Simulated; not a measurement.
# CH₄F₃HfN: a few dozen steps of dynamics

Aim: follow CH₄F₃HfN for 20 steps at constant energy (300 K) and see how far bonds stretch and how energy moves between motion and potential.

The runs use an electronic-structure code, Gaussian basis; r2SCAN/def2-SVP.

## Step 1: The relaxed structure

The geometry comes from an earlier relaxation with PBE0-D4 in a triple-zeta def2 set; it is a stationary point, not always the lowest conformer. Hf takes the def2 core potential; no spin-orbit term is included.

SMILES `C[NH][Hf]([F])([F])[F]`, 10 atoms, charge 0, spin multiplicity 1.

Atoms are counted from 1 here; the program's logs count them from 0.

Bond lengths: C1–N2 1.452 Å, C1–H7 1.095 Å, C1–H8 1.095 Å, C1–H9 1.095 Å, N2–Hf3 2.010 Å, N2–H10 1.012 Å, Hf3–F4 1.913 Å, Hf3–F5 1.908 Å, Hf3–F6 1.913 Å. Angles: N2–C1–H7 112.1°, N2–C1–H8 112.1°, N2–C1–H9 110.3°, H7–C1–H8 108.4°, H7–C1–H9 106.9°, H8–C1–H9 106.8°, C1–N2–Hf3 126.1°, C1–N2–H10 111.7°, Hf3–N2–H10 122.1°, N2–Hf3–F4 108.3°, N2–Hf3–F5 107.4°, N2–Hf3–F6 108.3°, F4–Hf3–F5 112.8°, F4–Hf3–F6 107.1°, F5–Hf3–F6 112.8°.

## Step 2: The run

in.yaml

```yaml
crystal:
  periodic: [false, false, false]
  atoms:
    - {symbol: C, position_ang: [0.368897, -1.190695, 0.890616]}
    - {symbol: N, position_ang: [0.631771, -0.269699, -0.200695]}
    - {symbol: Hf, position_ang: [-0.560759, 1.236060, -0.794322]}
    - {symbol: F, position_ang: [-2.266710, 0.504281, -1.256607]}
    - {symbol: F, position_ang: [0.298566, 2.097348, -2.263866]}
    - {symbol: F, position_ang: [-0.835904, 2.405381, 0.694472]}
    - {symbol: H, position_ang: [1.133114, -1.131164, 1.672921]}
    - {symbol: H, position_ang: [0.305837, -2.228842, 0.547323]}
    - {symbol: H, position_ang: [-0.589117, -0.954454, 1.364315]}
    - {symbol: H, position_ang: [1.514316, -0.468226, -0.654156]}
basis:
  gaussian: {orbitals: def2-SVP}
hamiltonian: {xc: {name: r2SCAN}}
md: {timestep: 2 fs, n_steps: 20, ensemble: nve, temperature: 300, initial_velocities: maxwell_boltzmann, seed: 470}
```

Launch:

```console
$ dft run in.yaml --threads 4 --pin off --events-out ev --progress --plain --max-ram 11315MiB
```

What it wrote:

```text
Functional definition: r2SCAN
  name "r2SCAN"
  cite "Furness, Kaplan, Ning, Perdew & Sun, J. Phys. Chem. Lett. 11, 8208 (2020) doi:10.1021/acs.jpclett.0c02405"
  cite "Furness, Kaplan, Ning, Perdew & Sun, J. Phys. Chem. Lett. 11, 9248 (2020) doi:10.1021/acs.jpclett.0c03077"
  parent r2scan
  parameter k0 = 0.174
  parameter k1 = 0.065
  parameter a1 = 4.9479
  exchange = r2scan_x(k0 = k0, k1 = k1, a1 = a1)
  correlation = r2scan_c
1320 factors; their error is unknown
mean field evaluation 1: about -12031.9052 eV, gradient 8.3e1 eV
mean field evaluation 2: about -11958.2047 eV, gradient 2.0e2 eV
mean field evaluation 4: about -12044.8331 eV, gradient 8.4e0 eV
mean field evaluation 8: about -12044.9893 eV, gradient 2.4e-1 eV
mean field evaluation 16: about -12044.8873 eV, gradient 2.9e-4 eV
mean field -12044.88726991 eV, -442.6414428512 hartree, gradient 2.6e-5 eV, S^2 0.000000; 0 other end points of the search recorded, 0 dependent functions left out
the calculation of the forces begins
reference -12044.88729733 eV, -442.6414438590 hartree; 28, 28 occupied and 94, 94 virtual orbitals, 1320 factors
md step     0: t =     0.00 fs  T =   300.0 K  F+E_penalty+E_count = -12044.88726991 eV  E_kin = 0.310224 eV  conserved = -12044.57704591 eV  (29 SCF iters)
these checks for a lower state are left out or cut short: starts, cluster_reference, orbital_swaps, neighbouring_geometries, increment
1320 factors; their error is unknown
mean field -12044.79226579 eV, -442.6379515143 hartree, gradient 2.1e-5 eV, S^2 0.000000; 0 other end points of the search recorded, 0 dependent functions left out
the calculation of the forces begins
reference -12044.79229328 eV, -442.6379525247 hartree; 28, 28 occupied and 94, 94 virtual orbitals, 1320 factors
md step     1: t =     2.00 fs  T =   242.8 K  F+E_penalty+E_count = -12044.79226579 eV  E_kin = 0.251097 eV  conserved = -12044.54116914 eV  (30 SCF iters)
these checks for a lower state are left out or cut short: starts, cluster_reference, orbital_swaps, neighbouring_geometries, increment
1320 factors; their error is unknown
mean field evaluation 32: about -12044.8150 eV, gradient 1.8e-5 eV
mean field -12044.81495925 eV, -442.6387854837 hartree, gradient 1.8e-5 eV, S^2 0.000000; 0 other end points of the search recorded, 0 dependent functions left out
the calculation of the forces begins
reference -12044.81498669 eV, -442.6387864919 hartree; 28, 28 occupied and 94, 94 virtual orbitals, 1320 factors
md step     2: t =     4.00 fs  T =   243.8 K  F+E_penalty+E_count = -12044.81495925 eV  E_kin = 0.252126 eV  conserved = -12044.56283351 eV  (31 SCF iters)
these checks for a lower state are left out or cut short: starts, cluster_reference, orbital_swaps, neighbouring_geometries, increment
1320 factors; their error is unknown
mean field -12044.77532034 eV, -442.6373287806 hartree, gradient 2.1e-5 eV, S^2 0.000000; 0 other end points of the search recorded, 0 dependent functions left out
the calculation of the forces begins
reference -12044.77534773 eV, -442.6373297870 hartree; 28, 28 occupied and 94, 94 virtual orbitals, 1320 factors
md step     3: t =     6.00 fs  T =   214.6 K  F+E_penalty+E_count = -12044.77532034 eV  E_kin = 0.221904 eV  conserved = -12044.55341617 eV  (30 SCF iters)
these checks for a lower state are left out or cut short: starts, cluster_reference, orbital_swaps, neighbouring_geometries, increment
1320 factors; their error is unknown
mean field -12044.76687293 eV, -442.6370183438 hartree, gradient 1.8e-5 eV, S^2 0.000000; 0 other end points of the search recorded, 0 dependent functions left out
the calculation of the forces begins
reference -12044.76690036 eV, -442.6370193519 hartree; 28, 28 occupied and 94, 94 virtual orbitals, 1320 factors
md step     4: t =     8.00 fs  T =   207.6 K  F+E_penalty+E_count = -12044.76687293 eV  E_kin = 0.214690 eV  conserved = -12044.55218338 eV  (30 SCF iters)
these checks for a lower state are left out or cut short: starts, cluster_reference, orbital_swaps, neighbouring_geometries, increment
1320 factors; their error is unknown
mean field -12044.79967270 eV, -442.6382237134 hartree, gradient 2.1e-5 eV, S^2 0.000000; 0 other end points of the search recorded, 0 dependent functions left out
the calculation of the forces begins
reference -12044.79970023 eV, -442.6382247249 hartree; 28, 28 occupied and 94, 94 virtual orbitals, 1320 factors
md step     5: t =    10.00 fs  T =   233.5 K  F+E_penalty+E_count = -12044.79967270 eV  E_kin = 0.241442 eV  conserved = -12044.55823068 eV  (30 SCF iters)
these checks for a lower state are left out or cut short: starts, cluster_reference, orbital_swaps, neighbouring_geometries, increment
1320 factors; their error is unknown
mean field -12044.79083956 eV, -442.6378991013 hartree, gradient 1.8e-5 eV, S^2 0.000000; 0 other end points of the search recorded, 0 dependent functions left out
the calculation of the forces begins
reference -12044.79086707 eV, -442.6379001123 hartree; 28, 28 occupied and 94, 94 virtual orbitals, 1320 factors
md step     6: t =    12.00 fs  T =   223.3 K  F+E_penalty+E_count = -12044.79083956 eV  E_kin = 0.230934 eV  conserved = -12044.55990522 eV  (31 SCF iters)
these checks for a lower state are left out or cut short: starts, cluster_reference, orbital_swaps, neighbouring_geometries, increment
1320 factors; their error is unknown
mean field evaluation 64: about -12044.7435 eV, gradient 3.6e-1 eV
mean field -12044.74370861 eV, -442.6361670710 hartree, gradient 2.0e-5 eV, S^2 0.000000; 0 other end points of the search recorded, 0 dependent functions left out
the calculation of the forces begins
reference -12044.74373607 eV, -442.6361680799 hartree; 28, 28 occupied and 94, 94 virtual orbitals, 1320 factors
md step     7: t =    14.00 fs  T =   184.4 K  F+E_penalty+E_count = -12044.74370861 eV  E_kin = 0.190693 eV  conserved = -12044.55301595 eV  (32 SCF iters)
these checks for a lower state are left out or cut short: starts, cluster_reference, orbital_swaps, neighbouring_geometries, increment
1320 factors; their error is unknown
mean field -12044.74521636 eV, -442.6362224798 hartree, gradient 1.9e-5 eV, S^2 0.000000; 0 other end points of the search recorded, 0 dependent functions left out
the calculation of the forces begins
reference -12044.74524383 eV, -442.6362234891 hartree; 28, 28 occupied and 94, 94 virtual orbitals, 1320 factors
md step     8: t =    16.00 fs  T =   177.2 K  F+E_penalty+E_count = -12044.74521636 eV  E_kin = 0.183261 eV  conserved = -12044.56195494 eV  (31 SCF iters)
these checks for a lower state are left out or cut short: starts, cluster_reference, orbital_swaps, neighbouring_geometries, increment
1320 factors; their error is unknown
mean field -12044.68783701 eV, -442.6341138276 hartree, gradient 2.0e-5 eV, S^2 0.000000; 0 other end points of the search recorded, 0 dependent functions left out
the calculation of the forces begins
reference -12044.68786454 eV, -442.6341148393 hartree; 28, 28 occupied and 94, 94 virtual orbitals, 1320 factors
md step     9: t =    18.00 fs  T =   136.9 K  F+E_penalty+E_count = -12044.68783701 eV  E_kin = 0.141558 eV  conserved = -12044.54627855 eV  (31 SCF iters)
these checks for a lower state are left out or cut short: starts, cluster_reference, orbital_swaps, neighbouring_geometries, increment
1320 factors; their error is unknown
mean field -12044.76013288 eV, -442.6367706518 hartree, gradient 1.9e-5 eV, S^2 0.000000; 0 other end points of the search recorded, 0 dependent functions left out
the calculation of the forces begins
reference -12044.76016043 eV, -442.6367716640 hartree; 28, 28 occupied and 94, 94 virtual orbitals, 1320 factors
md step    10: t =    20.00 fs  T =   184.9 K  F+E_penalty+E_count = -12044.76013288 eV  E_kin = 0.191214 eV  conserved = -12044.56891927 eV  (31 SCF iters)
these checks for a lower state are left out or cut short: starts, cluster_reference, orbital_swaps, neighbouring_geometries, increment
1320 factors; their error is unknown
mean field evaluation 96: about -12044.7400 eV, gradient 2.5e-5 eV
mean field -12044.73995670 eV, -442.6360291907 hartree, gradient 2.5e-5 eV, S^2 0.000000; 0 other end points of the search recorded, 0 dependent functions left out
the calculation of the forces begins
reference -12044.73998421 eV, -442.6360302017 hartree; 28, 28 occupied and 94, 94 virtual orbitals, 1320 factors
md step    11: t =    22.00 fs  T =   179.0 K  F+E_penalty+E_count = -12044.73995670 eV  E_kin = 0.185118 eV  conserved = -12044.55483875 eV  (30 SCF iters)
these checks for a lower state are left out or cut short: starts, cluster_reference, orbital_swaps, neighbouring_geometries, increment
1320 factors; their error is unknown
mean field -12044.73062870 eV, -442.6356863932 hartree, gradient 2.0e-5 eV, S^2 0.000000; 0 other end points of the search recorded, 0 dependent functions left out
the calculation of the forces begins
reference -12044.73065622 eV, -442.6356874043 hartree; 28, 28 occupied and 94, 94 virtual orbitals, 1320 factors
md step    12: t =    24.00 fs  T =   168.6 K  F+E_penalty+E_count = -12044.73062870 eV  E_kin = 0.174364 eV  conserved = -12044.55626500 eV  (30 SCF iters)
these checks for a lower state are left out or cut short: starts, cluster_reference, orbital_swaps, neighbouring_geometries, increment
1320 factors; their error is unknown
mean field -12044.74592132 eV, -442.6362483865 hartree, gradient 2.3e-5 eV, S^2 0.000000; 0 other end points of the search recorded, 0 dependent functions left out
the calculation of the forces begins
reference -12044.74594888 eV, -442.6362493993 hartree; 28, 28 occupied and 94, 94 virtual orbitals, 1320 factors
md step    13: t =    26.00 fs  T =   172.0 K  F+E_penalty+E_count = -12044.74592132 eV  E_kin = 0.177880 eV  conserved = -12044.56804176 eV  (30 SCF iters)
these checks for a lower state are left out or cut short: starts, cluster_reference, orbital_swaps, neighbouring_geometries, increment
1320 factors; their error is unknown
mean field -12044.66298244 eV, -442.6332004388 hartree, gradient 2.2e-5 eV, S^2 0.000000; 0 other end points of the search recorded, 0 dependent functions left out
the calculation of the forces begins
reference -12044.66300999 eV, -442.6332014513 hartree; 28, 28 occupied and 94, 94 virtual orbitals, 1320 factors
md step    14: t =    28.00 fs  T =   113.2 K  F+E_penalty+E_count = -12044.66298244 eV  E_kin = 0.117071 eV  conserved = -12044.54591121 eV  (30 SCF iters)
these checks for a lower state are left out or cut short: starts, cluster_reference, orbital_swaps, neighbouring_geometries, increment
1320 factors; their error is unknown
mean field -12044.71059374 eV, -442.6349501220 hartree, gradient 1.9e-5 eV, S^2 0.000000; 0 other end points of the search recorded, 0 dependent functions left out
the calculation of the forces begins
reference -12044.71062122 eV, -442.6349511318 hartree; 28, 28 occupied and 94, 94 virtual orbitals, 1320 factors
md step    15: t =    30.00 fs  T =   141.9 K  F+E_penalty+E_count = -12044.71059374 eV  E_kin = 0.146729 eV  conserved = -12044.56386452 eV  (32 SCF iters)
these checks for a lower state are left out or cut short: starts, cluster_reference, orbital_swaps, neighbouring_geometries, increment
1320 factors; their error is unknown
mean field evaluation 128: about -12044.6861 eV, gradient 2.2e-4 eV
mean field -12044.68606992 eV, -442.6340488881 hartree, gradient 2.2e-5 eV, S^2 0.000000; 0 other end points of the search recorded, 0 dependent functions left out
the calculation of the forces begins
reference -12044.68609737 eV, -442.6340498967 hartree; 28, 28 occupied and 94, 94 virtual orbitals, 1320 factors
md step    16: t =    32.00 fs  T =   128.9 K  F+E_penalty+E_count = -12044.68606992 eV  E_kin = 0.133306 eV  conserved = -12044.55276372 eV  (31 SCF iters)
these checks for a lower state are left out or cut short: starts, cluster_reference, orbital_swaps, neighbouring_geometries, increment
1320 factors; their error is unknown
mean field -12044.70054360 eV, -442.6345807859 hartree, gradient 2.1e-5 eV, S^2 0.000000; 0 other end points of the search recorded, 0 dependent functions left out
the calculation of the forces begins
reference -12044.70057106 eV, -442.6345817953 hartree; 28, 28 occupied and 94, 94 virtual orbitals, 1320 factors
md step    17: t =    34.00 fs  T =   132.5 K  F+E_penalty+E_count = -12044.70054360 eV  E_kin = 0.137057 eV  conserved = -12044.56348703 eV  (30 SCF iters)
these checks for a lower state are left out or cut short: starts, cluster_reference, orbital_swaps, neighbouring_geometries, increment
1320 factors; their error is unknown
mean field -12044.67215165 eV, -442.6335374010 hartree, gradient 2.2e-5 eV, S^2 0.000000; 0 other end points of the search recorded, 0 dependent functions left out
the calculation of the forces begins
reference -12044.67217911 eV, -442.6335384103 hartree; 28, 28 occupied and 94, 94 virtual orbitals, 1320 factors
1320 factors; their error is unknown
mean field evaluation 160: about -12044.7749 eV, gradient 2.7e-1 eV
mean field -12044.67215165 eV, -442.6335374010 hartree, gradient 2.1e-5 eV, S^2 0.000000; 1 other end points of the search recorded, 0 dependent functions left out
the calculation of the forces begins
reference -12044.67217911 eV, -442.6335384103 hartree; 28, 28 occupied and 94, 94 virtual orbitals, 1320 factors
md step    18: t =    36.00 fs  T =   115.4 K  F+E_penalty+E_count = -12044.67215165 eV  E_kin = 0.119338 eV  conserved = -12044.55281413 eV  (51 SCF iters)
these checks for a lower state are left out or cut short: starts, cluster_reference, orbital_swaps, neighbouring_geometries, increment
1320 factors; their error is unknown
mean field -12044.63359902 eV, -442.6321206183 hartree, gradient 2.2e-5 eV, S^2 0.000000; 0 other end points of the search recorded, 0 dependent functions left out
the calculation of the forces begins
reference -12044.63362639 eV, -442.6321216241 hartree; 28, 28 occupied and 94, 94 virtual orbitals, 1320 factors
md step    19: t =    38.00 fs  T =    73.6 K  F+E_penalty+E_count = -12044.63359902 eV  E_kin = 0.076124 eV  conserved = -12044.55747453 eV  (31 SCF iters)
these checks for a lower state are left out or cut short: starts, cluster_reference, orbital_swaps, neighbouring_geometries, increment
1320 factors; their error is unknown
mean field -12044.61220371 eV, -442.6313343548 hartree, gradient 2.0e-5 eV, S^2 0.000000; 0 other end points of the search recorded, 0 dependent functions left out
the calculation of the forces begins
reference -12044.61223102 eV, -442.6313353585 hartree; 28, 28 occupied and 94, 94 virtual orbitals, 1320 factors
1320 factors; their error is unknown
mean field evaluation 192: about -12044.6122 eV, gradient 2.1e-5 eV
mean field -12044.61220371 eV, -442.6313343548 hartree, gradient 2.1e-5 eV, S^2 0.000000; 1 other end points of the search recorded, 0 dependent functions left out
the calculation of the forces begins
reference -12044.61223102 eV, -442.6313353585 hartree; 28, 28 occupied and 94, 94 virtual orbitals, 1320 factors
md step    20: t =    40.00 fs  T =    60.5 K  F+E_penalty+E_count = -12044.61220371 eV  E_kin = 0.062554 eV  conserved = -12044.54965001 eV  (51 SCF iters)
Total energy: -12044.61223102 eV, -442.6313353585 hartree
Atom 0 at     0.314672    -1.126817     0.758780 Å, force    -1.070784     1.251933    -0.158643 eV/Å
Atom 1 at     0.787324    -0.128255    -0.187859 Å, force     1.523655    -0.511408    -0.492074 eV/Å
Atom 2 at    -0.554173     1.225286    -0.787772 Å, force    -1.300366    -0.355808     0.244319 eV/Å
Atom 3 at    -2.356286     0.618117    -1.227689 Å, force     0.627735    -0.171528     0.110845 eV/Å
Atom 4 at     0.305246     1.963299    -2.281715 Å, force     0.536489     0.784978    -0.931859 eV/Å
Atom 5 at    -0.888581     2.358730     0.716557 Å, force     0.123488     0.346372     0.240365 eV/Å
Atom 6 at     0.703526    -0.886549     1.757323 Å, force    -0.207742    -0.456933     0.362965 eV/Å
Atom 7 at     0.538845    -2.125209     0.444215 Å, force     0.494304    -1.135521    -0.107247 eV/Å
Atom 8 at    -0.822534    -1.112971     0.748960 Å, force     0.794916     0.118514     0.416033 eV/Å
Atom 9 at     1.817906    -0.216554    -0.412269 Å, force    -1.521696     0.129400     0.315297 eV/Å
Dipole moment:     0.474606    -0.440105     0.149850 e Å
```

Wall time 58 s (4 threads of Arm Neoverse V2, shared host).

## Step 3: The trajectory

Step by step, with energies from the first frame:

```csv
time (fs),T (K),potential (meV),conserved (meV),C1–H9 (Å)
0.0,300,0.0,0.00,1.095
2.0,243,95.0,35.88,1.063
4.0,244,72.3,14.21,1.095
6.0,215,111.9,23.63,1.143
8.0,208,120.4,24.86,1.148
10.0,233,87.6,18.81,1.104
12.0,223,96.4,17.14,1.066
14.0,184,143.6,24.03,1.093
16.0,177,142.1,15.09,1.143
18.0,137,199.4,30.77,1.154
20.0,185,127.1,8.13,1.112
22.0,179,147.3,22.21,1.064
24.0,169,156.6,20.78,1.081
26.0,172,141.3,9.00,1.138
28.0,113,224.3,31.14,1.161
30.0,142,176.7,13.18,1.124
32.0,129,201.2,24.28,1.069
34.0,133,186.7,13.56,1.074
36.0,115,215.1,24.23,1.132
38.0,74,253.7,19.57,1.165
40.0,60,275.1,27.40,1.137
```

Positions (Å) and forces (eV/Å) at 40.0 fs:

```xyz
10

C     0.315   -1.127    0.759   -1.071    1.252   -0.159
N     0.787   -0.128   -0.188    1.524   -0.511   -0.492
Hf   -0.554    1.225   -0.788   -1.300   -0.356    0.244
F    -2.356    0.618   -1.228    0.628   -0.172    0.111
F     0.305    1.963   -2.282    0.536    0.785   -0.932
F    -0.889    2.359    0.717    0.123    0.346    0.240
H     0.704   -0.887    1.757   -0.208   -0.457    0.363
H     0.539   -2.125    0.444    0.494   -1.136   -0.107
H    -0.823   -1.113    0.749    0.795    0.119    0.416
H     1.818   -0.217   -0.412   -1.522    0.129    0.315
```

## Step 4: Results

| quantity | value |
| --- | --- |
| length | 20 steps of 2.0 fs |
| temperature, first and last frame | 300, 60 K |
| temperature, second half | mean 134 K, from 60 to 185 K |
| swing of the potential | 275 meV |
| largest change of the conserved energy | 35.88 meV |
| range of C1–H9 | 1.063 to 1.165 Å |

**Reading.** The temperature starts at 300 K and ranges from 60 to 300 K; in so small a system it swings widely. The conserved energy moves by 35.88 meV, 13.0 % of the potential's swing: the step is long for the fastest motion. C1–H9 swings most, by 0.10 Å; no bond breaks. A run of 40 fs gives no averages.
